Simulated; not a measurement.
Sr2NiWO6: the effect of functional

The system is Sr2NiWO6.

```
W Sr Ni O
1.0
    -2.77855    2.77855    3.95655
     2.77855   -2.77855    3.95655
     2.77855    2.77855   -3.95655
W Sr Ni O
1 2 1 6
Cartesian
  0.0000 0.0000 3.9566
  2.7786 0.0000 1.9783
  0.0000 2.7786 1.9783
  0.0000 0.0000 0.0000
  0.0000 0.0000 5.8953
  0.0000 0.0000 2.0178
  1.2615 3.9511 0.0000
  1.1725 1.5171 3.9566
  1.5171 -1.1725 3.9565
  1.6060 1.2615 0.0000
```

Alike in all runs:

```yaml
Program: an electronic-structure code
Task: band structure
Potentials_or_basis: built-in PAW
k_mesh: 7 × 7 × 7
Occupations: fermi-dirac, width 0.05 eV
Spin: collinear spin, ferromagnetic start
Starting_moments: "[0.0, 0.0, 0.0, 1.0, 0.0, 0.0, 0.0, 0.0, 0.0, 0.0] μB"
```

```csv
functional,cutoff,gap on the mesh (eV),pressure (GPa),largest force (eV/Å)
LDA,420 eV (not typed: the program's choice for these potentials),0.52,-8.5,0.43
PBEsol,420 eV (not typed: the program's choice for these potentials),0.84,-3.0,0.40
r2SCAN,500 eV (not typed: the program's choice for these potentials),?,?,?
```

Question: What does the run with functional r2SCAN give?

Answer: gap on the mesh 2.28 eV; pressure -0.9 GPa; largest force 0.67 eV/Å.

Caveats: spin-orbit coupling is left out, which moves the levels of the heavy elements; a cell with one magnetic atom can't hold antiferromagnetic order, which such compounds often take; the PAW data sets come from PBE, with cores solved anew for the run's functional, which leaves a small shift of forces and pressure; the magnetic or orbital state may not be the lowest (some runs); the k mesh misses the band edges, so the gap on the mesh is wider than the one along the path (some runs).

Wall times with 10 atoms in the input: PBEsol band structure, 42 s; LDA band structure, 52 s; r2SCAN band structure, 80 s. They ran on 4 threads of Arm Neoverse V1. Launch command: `dft run input.yaml --threads 4 --pin off --max-ram 11264MiB --backend cpu --events-out ev --progress --plain --runs-dir out`. The times give a sense of scale, and aren't a controlled comparison. The hosts were shared, so the times are rough. The program was a development build.
